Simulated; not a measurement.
**FeO3(NH) (FeHNO₃): Born-Oppenheimer dynamics**

What does FeO3(NH) (FeHNO₃) do in its first 8 fs with a Langevin thermostat, with the temperature set to 1500 K?

Computed with an electronic-structure code, Gaussian basis. Level: PBE/def2-SVP.

1 further run of the same task is left out (it didn't finish). Runs told in other sessions of the task aren't counted.

## (1) The relaxed structure

The geometry comes from an earlier relaxation with PBE-D4/def2-SVP; it is a stationary point.

6 atoms, charge 0, spin multiplicity 1.

Atoms are counted from 1 here; the program's logs count them from 0.

Bond lengths: Fe1–O2 1.597 Å, Fe1–O3 1.580 Å, Fe1–O4 1.596 Å, Fe1–N5 1.670 Å, N5–H6 1.046 Å. Angles: O2–Fe1–O3 111.7°, O2–Fe1–O4 108.1°, O2–Fe1–N5 109.0°, O3–Fe1–O4 111.7°, O3–Fe1–N5 107.2°, O4–Fe1–N5 109.0°, Fe1–N5–H6 112.5°.

Geometry (Å):

```
Fe    0.2660    0.2984    0.0851
O     0.0852    0.2128    1.6690
O     1.7790    0.5066   -0.3205
O    -0.6590    1.4820   -0.4555
N    -0.2358   -1.1400   -0.5984
H    -1.2353   -1.3598   -0.3798
```

## (2) Dynamics

Input file in.yaml:

```yaml
crystal:
  periodic: [false, false, false]
  atoms:
    - {symbol: Fe, position_ang: [0.266042, 0.298437, 0.085122]}
    - {symbol: O, position_ang: [0.085162, 0.212817, 1.669030]}
    - {symbol: O, position_ang: [1.778961, 0.506603, -0.320477]}
    - {symbol: O, position_ang: [-0.659041, 1.481966, -0.455492]}
    - {symbol: N, position_ang: [-0.235804, -1.139979, -0.598396]}
    - {symbol: H, position_ang: [-1.235320, -1.359833, -0.379788]}
basis:
  gaussian: {orbitals: def2-SVP}
hamiltonian: {xc: {name: PBE}}
md: {timestep: 0.5 fs, n_steps: 15, ensemble: nvt_langevin, temperature: 1500, initial_velocities: maxwell_boltzmann, friction: 0.01, seed: 191}
scf: {omitted_lower_state_checks: [starts]}
```

On the command line:

```sh
dft run in.yaml --threads 4 --pin off --events-out ev --progress --plain --max-ram 3916MiB
```

The program printed:

```text
Functional definition: PBE
  name "PBE"
  cite "Perdew, Burke & Ernzerhof, Phys. Rev. Lett. 77, 3865 (1996) doi:10.1103/PhysRevLett.77.3865"
  parent pbe
  parameter kappa = 0.804
  parameter beta = 0.06672455060314922
  exchange = pbe_x(kappa = kappa, mu = beta*pi^2/3)
  correlation = pbe_c(beta = beta)
these checks for a lower state are left out or cut short: starts
1039 factors; their error is unknown
mean field evaluation 1: about -41948.1630 eV, gradient 2.1e2 eV
mean field evaluation 2: about -41550.6579 eV, gradient 4.0e2 eV
mean field evaluation 4: about -41784.0131 eV, gradient 3.3e2 eV
mean field evaluation 8: about -41980.8744 eV, gradient 1.1e2 eV
mean field evaluation 16: about -42007.2112 eV, gradient 1.6e-5 eV
mean field -42007.21117454 eV, -1543.7365371540 hartree, gradient 1.6e-5 eV, S^2 0.000000; 0 other end points of the search recorded, 0 dependent functions left out
the calculation of the forces begins
reference -42007.21125013 eV, -1543.7365399317 hartree; 29, 29 occupied and 63, 63 virtual orbitals, 1039 factors
md step     0: t =     0.00 fs  T =  1250.0 K  F+E_penalty+E_count = -42007.21117454 eV  E_kin = 0.969450 eV  (59 SCF iters)
these checks for a lower state are left out or cut short: starts, cluster_reference, orbital_swaps, neighbouring_geometries, increment
1039 factors; their error is unknown
mean field -42007.20703704 eV, -1543.7363851038 hartree, gradient 1.7e-5 eV, S^2 0.000000; 0 other end points of the search recorded, 0 dependent functions left out
the calculation of the forces begins
reference -42007.20711268 eV, -1543.7363878835 hartree; 29, 29 occupied and 63, 63 virtual orbitals, 1039 factors
md step     1: t =     0.50 fs  T =  1257.6 K  F+E_penalty+E_count = -42007.20703704 eV  E_kin = 0.975324 eV  (37 SCF iters)
these checks for a lower state are left out or cut short: starts, cluster_reference, orbital_swaps, neighbouring_geometries, increment
1039 factors; their error is unknown
mean field -42007.19779721 eV, -1543.7360455463 hartree, gradient 1.6e-5 eV, S^2 0.000000; 0 other end points of the search recorded, 0 dependent functions left out
the calculation of the forces begins
reference -42007.19787289 eV, -1543.7360483274 hartree; 29, 29 occupied and 63, 63 virtual orbitals, 1039 factors
md step     2: t =     1.00 fs  T =  1246.8 K  F+E_penalty+E_count = -42007.19779721 eV  E_kin = 0.966958 eV  (37 SCF iters)
these checks for a lower state are left out or cut short: starts, cluster_reference, orbital_swaps, neighbouring_geometries, increment
1039 factors; their error is unknown
mean field evaluation 32: about -42007.2146 eV, gradient 1.2e0 eV
mean field -42007.18854888 eV, -1543.7357056762 hartree, gradient 1.4e-5 eV, S^2 0.000000; 0 other end points of the search recorded, 0 dependent functions left out
the calculation of the forces begins
reference -42007.18862458 eV, -1543.7357084580 hartree; 29, 29 occupied and 63, 63 virtual orbitals, 1039 factors
md step     3: t =     1.50 fs  T =  1143.4 K  F+E_penalty+E_count = -42007.18854888 eV  E_kin = 0.886745 eV  (37 SCF iters)
these checks for a lower state are left out or cut short: starts, cluster_reference, orbital_swaps, neighbouring_geometries, increment
1039 factors; their error is unknown
mean field -42007.18249889 eV, -1543.7354833431 hartree, gradient 1.1e-5 eV, S^2 0.000000; 0 other end points of the search recorded, 0 dependent functions left out
the calculation of the forces begins
reference -42007.18257459 eV, -1543.7354861251 hartree; 29, 29 occupied and 63, 63 virtual orbitals, 1039 factors
md step     4: t =     2.00 fs  T =  1082.2 K  F+E_penalty+E_count = -42007.18249889 eV  E_kin = 0.839346 eV  (36 SCF iters)
these checks for a lower state are left out or cut short: starts, cluster_reference, orbital_swaps, neighbouring_geometries, increment
1039 factors; their error is unknown
mean field -42007.17608545 eV, -1543.7352476537 hartree, gradient 1.0e-5 eV, S^2 0.000000; 0 other end points of the search recorded, 0 dependent functions left out
the calculation of the forces begins
reference -42007.17616114 eV, -1543.7352504353 hartree; 29, 29 occupied and 63, 63 virtual orbitals, 1039 factors
md step     5: t =     2.50 fs  T =   995.8 K  F+E_penalty+E_count = -42007.17608545 eV  E_kin = 0.772311 eV  (38 SCF iters)
these checks for a lower state are left out or cut short: starts, cluster_reference, orbital_swaps, neighbouring_geometries, increment
1039 factors; their error is unknown
mean field -42007.16589412 eV, -1543.7348731291 hartree, gradient 1.0e-5 eV, S^2 0.000000; 0 other end points of the search recorded, 0 dependent functions left out
the calculation of the forces begins
reference -42007.16596979 eV, -1543.7348759101 hartree; 29, 29 occupied and 63, 63 virtual orbitals, 1039 factors
md step     6: t =     3.00 fs  T =  1068.8 K  F+E_penalty+E_count = -42007.16589412 eV  E_kin = 0.828904 eV  (37 SCF iters)
these checks for a lower state are left out or cut short: starts, cluster_reference, orbital_swaps, neighbouring_geometries, increment
1039 factors; their error is unknown
mean field evaluation 64: about -42007.1501 eV, gradient 5.4e-4 eV
mean field -42007.15008593 eV, -1543.7342921890 hartree, gradient 1.2e-5 eV, S^2 0.000000; 0 other end points of the search recorded, 0 dependent functions left out
the calculation of the forces begins
reference -42007.15016158 eV, -1543.7342949691 hartree; 29, 29 occupied and 63, 63 virtual orbitals, 1039 factors
md step     7: t =     3.50 fs  T =  1070.8 K  F+E_penalty+E_count = -42007.15008593 eV  E_kin = 0.830461 eV  (38 SCF iters)
these checks for a lower state are left out or cut short: starts, cluster_reference, orbital_swaps, neighbouring_geometries, increment
1039 factors; their error is unknown
mean field -42007.12745843 eV, -1543.7334606437 hartree, gradient 1.2e-5 eV, S^2 0.000000; 0 other end points of the search recorded, 0 dependent functions left out
the calculation of the forces begins
reference -42007.12753404 eV, -1543.7334634224 hartree; 29, 29 occupied and 63, 63 virtual orbitals, 1039 factors
md step     8: t =     4.00 fs  T =  1055.6 K  F+E_penalty+E_count = -42007.12745843 eV  E_kin = 0.818703 eV  (37 SCF iters)
these checks for a lower state are left out or cut short: starts, cluster_reference, orbital_swaps, neighbouring_geometries, increment
1039 factors; their error is unknown
mean field -42007.09933110 eV, -1543.7324269832 hartree, gradient 1.0e-5 eV, S^2 0.000000; 0 other end points of the search recorded, 0 dependent functions left out
the calculation of the forces begins
reference -42007.09940667 eV, -1543.7324297606 hartree; 29, 29 occupied and 63, 63 virtual orbitals, 1039 factors
md step     9: t =     4.50 fs  T =   953.9 K  F+E_penalty+E_count = -42007.09933110 eV  E_kin = 0.739783 eV  (38 SCF iters)
these checks for a lower state are left out or cut short: starts, cluster_reference, orbital_swaps, neighbouring_geometries, increment
1039 factors; their error is unknown
mean field -42007.06972489 eV, -1543.7313389753 hartree, gradient 8.5e-6 eV, S^2 0.000000; 0 other end points of the search recorded, 0 dependent functions left out
the calculation of the forces begins
reference -42007.06980044 eV, -1543.7313417515 hartree; 29, 29 occupied and 63, 63 virtual orbitals, 1039 factors
md step    10: t =     5.00 fs  T =   934.4 K  F+E_penalty+E_count = -42007.06972489 eV  E_kin = 0.724660 eV  (37 SCF iters)
these checks for a lower state are left out or cut short: starts, cluster_reference, orbital_swaps, neighbouring_geometries, increment
1039 factors; their error is unknown
mean field -42007.04328087 eV, -1543.7303671754 hartree, gradient 7.9e-6 eV, S^2 0.000000; 0 other end points of the search recorded, 0 dependent functions left out
the calculation of the forces begins
reference -42007.04335639 eV, -1543.7303699508 hartree; 29, 29 occupied and 63, 63 virtual orbitals, 1039 factors
md step    11: t =     5.50 fs  T =   910.5 K  F+E_penalty+E_count = -42007.04328087 eV  E_kin = 0.706148 eV  (36 SCF iters)
these checks for a lower state are left out or cut short: starts, cluster_reference, orbital_swaps, neighbouring_geometries, increment
1039 factors; their error is unknown
mean field evaluation 96: about -42007.0537 eV, gradient 1.0e-2 eV
mean field -42007.02363570 eV, -1543.7296452287 hartree, gradient 7.6e-6 eV, S^2 0.000000; 0 other end points of the search recorded, 0 dependent functions left out
the calculation of the forces begins
reference -42007.02371121 eV, -1543.7296480038 hartree; 29, 29 occupied and 63, 63 virtual orbitals, 1039 factors
md step    12: t =     6.00 fs  T =   823.1 K  F+E_penalty+E_count = -42007.02363570 eV  E_kin = 0.638350 eV  (37 SCF iters)
these checks for a lower state are left out or cut short: starts, cluster_reference, orbital_swaps, neighbouring_geometries, increment
1039 factors; their error is unknown
mean field -42007.01102350 eV, -1543.7291817388 hartree, gradient 7.2e-6 eV, S^2 0.000000; 0 other end points of the search recorded, 0 dependent functions left out
the calculation of the forces begins
reference -42007.01109901 eV, -1543.7291845137 hartree; 29, 29 occupied and 63, 63 virtual orbitals, 1039 factors
md step    13: t =     6.50 fs  T =   740.7 K  F+E_penalty+E_count = -42007.01102350 eV  E_kin = 0.574456 eV  (36 SCF iters)
these checks for a lower state are left out or cut short: starts, cluster_reference, orbital_swaps, neighbouring_geometries, increment
1039 factors; their error is unknown
mean field -42007.00453549 eV, -1543.7289433089 hartree, gradient 7.2e-6 eV, S^2 0.000000; 0 other end points of the search recorded, 0 dependent functions left out
the calculation of the forces begins
reference -42007.00461101 eV, -1543.7289460841 hartree; 29, 29 occupied and 63, 63 virtual orbitals, 1039 factors
md step    14: t =     7.00 fs  T =   850.5 K  F+E_penalty+E_count = -42007.00453549 eV  E_kin = 0.659582 eV  (38 SCF iters)
these checks for a lower state are left out or cut short: starts, cluster_reference, orbital_swaps, neighbouring_geometries, increment
1039 factors; their error is unknown
mean field -42007.00740707 eV, -1543.7290488376 hartree, gradient 8.2e-6 eV, S^2 0.000000; 0 other end points of the search recorded, 0 dependent functions left out
the calculation of the forces begins
reference -42007.00748262 eV, -1543.7290516138 hartree; 29, 29 occupied and 63, 63 virtual orbitals, 1039 factors
these checks for a lower state are left out or cut short: starts
1039 factors; their error is unknown
mean field -42007.00740707 eV, -1543.7290488376 hartree, gradient 8.6e-6 eV, S^2 0.000000; 0 other end points of the search recorded, 0 dependent functions left out
the calculation of the forces begins
reference -42007.00748262 eV, -1543.7290516138 hartree; 29, 29 occupied and 63, 63 virtual orbitals, 1039 factors
md step    15: t =     7.50 fs  T =   873.5 K  F+E_penalty+E_count = -42007.00740707 eV  E_kin = 0.677462 eV  (14 SCF iters)
Total energy: -42007.00748262 eV, -1543.7290516138 hartree
Atom 0 at     0.237804     0.277601     0.087713 Å, force     0.702936     1.451015    -1.201145 eV/Å
Atom 1 at     0.130929     0.175445     1.661063 Å, force    -0.606371    -0.255518     0.755920 eV/Å
Atom 2 at     1.782983     0.552733    -0.229233 Å, force    -0.476889    -0.458430    -0.188367 eV/Å
Atom 3 at    -0.605452     1.564496    -0.428712 Å, force     0.284359    -1.332901     0.383457 eV/Å
Atom 4 at    -0.225854    -1.160092    -0.660809 Å, force    -1.315665     0.448441    -0.245073 eV/Å
Atom 5 at    -1.288128    -1.265374    -0.884420 Å, force     1.411629     0.147393     0.495207 eV/Å
Dipole moment:    -0.388834    -0.247420    -0.190162 e Å
Checks for a lower state left out: starts
```

Run time: 17 s. Hardware: 4 threads of Arm Neoverse V1, shared host.

## (3) The trajectory

Step by step, with energies from the first frame:

```
time (fs)  T (K)  potential (meV)  N5–H6 (Å)
      0.0   1250              0.0      1.046
      0.5   1258              4.1      1.035
      1.0   1247             13.4      1.027
      1.5   1143             22.6      1.024
      2.0   1082             28.7      1.028
      2.5    996             35.1      1.036
      3.0   1069             45.3      1.045
      3.5   1071             61.1      1.058
      4.0   1056             83.7      1.071
      4.5    954            111.8      1.083
      5.0    934            141.4      1.094
      5.5    911            167.9      1.102
      6.0    823            187.5      1.105
      6.5    741            200.2      1.105
      7.0    850            206.6      1.101
      7.5    874            203.8      1.091
```

Positions (Å) and forces (eV/Å) at 7.5 fs:

```xyz
6

Fe    0.238    0.278    0.088    0.703    1.451   -1.201
O     0.131    0.175    1.661   -0.606   -0.256    0.756
O     1.783    0.553   -0.229   -0.477   -0.458   -0.188
O    -0.605    1.564   -0.429    0.284   -1.333    0.383
N    -0.226   -1.160   -0.661   -1.316    0.448   -0.245
H    -1.288   -1.265   -0.884    1.412    0.147    0.495
```

## (4) Summary of results

| quantity | value |
| --- | --- |
| length | 15 steps of 0.5 fs |
| temperature, first and last frame | 1250, 874 K |
| temperature, second half | mean 893 K, from 741 to 1056 K |
| swing of the potential | 207 meV |
| range of N5–H6 | 1.024 to 1.105 Å |

What this shows: From 1250 K at the start the temperature swings between 741 and 1258 K: with 6 atoms it has no steady value yet; energy flows between kinetic and potential parts, and any thermostat adds or takes heat. The first value differs from the one set because the log counts other degrees of freedom than the draw of velocities did. N5–H6 swings most, by 0.08 Å; no bond breaks. A run of 8 fs gives no averages.
